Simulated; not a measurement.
# InP: the cost of one run

Program: an electronic-structure code. Level of theory: DFT LDA, scalar-relativistic, plane waves, PAW. These are calculated values, not measurements.

16 further runs of the same task are left out: 16 set aside as unsound or not needed.

**1. The starting structure**

Symmetry: P6_3mc, No. 186, hexagonal system. Conventional cell: a = 4.168 Å, b = 4.168 Å, c = 6.840 Å, α = 90.00°, β = 90.00°, γ = 120.00°. Around In (site symmetry 3m) lie 4 P at 2.55 to 2.56 Å. P (site symmetry 3m) has 4 In at 2.55 to 2.56 Å as nearest neighbours.

As a file:

```
CELL_PARAMETERS angstrom
4.16811 0.00000 0.00000
-2.08406 3.60969 0.00000
0.00000 0.00000 6.83999
ATOMIC_POSITIONS crystal
In 0.66667 0.33333 0.50020
In 0.33333 0.66667 0.00020
P 0.66667 0.33333 0.87480
P 0.33333 0.66667 0.37480
```

The structure comes from the Materials Project (structure only).

**5. The grid**

Atoms count from 1 in the order of the input.

The energy is mapped over a free internal coordinate and the cell.

First coordinate, shift of P3 along [0 0 1], its symmetry partners moved as symmetry demands (measured in the relaxed cell): 7 values from −0.15 Å. Second coordinate, volume per atom at fixed shape: 7 values from 21.25 to 28.17 Å³.

Nothing else is relaxed (all other coordinates fixed). Energies count from the relaxed crystal. Points are written as (first, second).

(The set-up runs are not shown.)

**6. The run at (0.05 Å, 25.87 Å³)**

Input file input.yaml:

```yaml
crystal:
  lattice:
    - [4.1739184147, 0.0, 0.0]
    - [-2.0869592074, 3.6147193805, 0.0]
    - [0.0, 0.0, 6.8578425665]
  atoms:
    - { symbol: In, position: [0.6666666667, 0.3333333333, 0.5003281231] }
    - { symbol: In, position: [0.3333333333, 0.6666666667, 0.0003281231] }
    - { symbol: P, position: [0.6666666667, 0.3333333333, 0.8820754941] }
    - { symbol: P, position: [0.3333333333, 0.6666666667, 0.3820754941] }
basis:
  ecutwfc: 420
kpoints:
  mp_grid: { grid: [9, 9, 4] }
hamiltonian:
  xc: lda
  pseudopotentials: { kind: paw, paw: { folder: soft_1 } }
scf:
  occupations: { method: gaussian, width: 0.05 }
output:
  forces: true
  stress: true
  eigenvalues: true
```

The run is started by

```bash
> dft run input.yaml --threads 1 --pin off --max-ram 2048MiB --backend cpu --events-out ev --progress --plain --runs-dir out
```

**Question.** How long does this run take on 1 thread of AMD EPYC 7R43 (Zen 3), shared host, and how much memory does it need?

About 7 s, with a peak of 0.38 GiB.
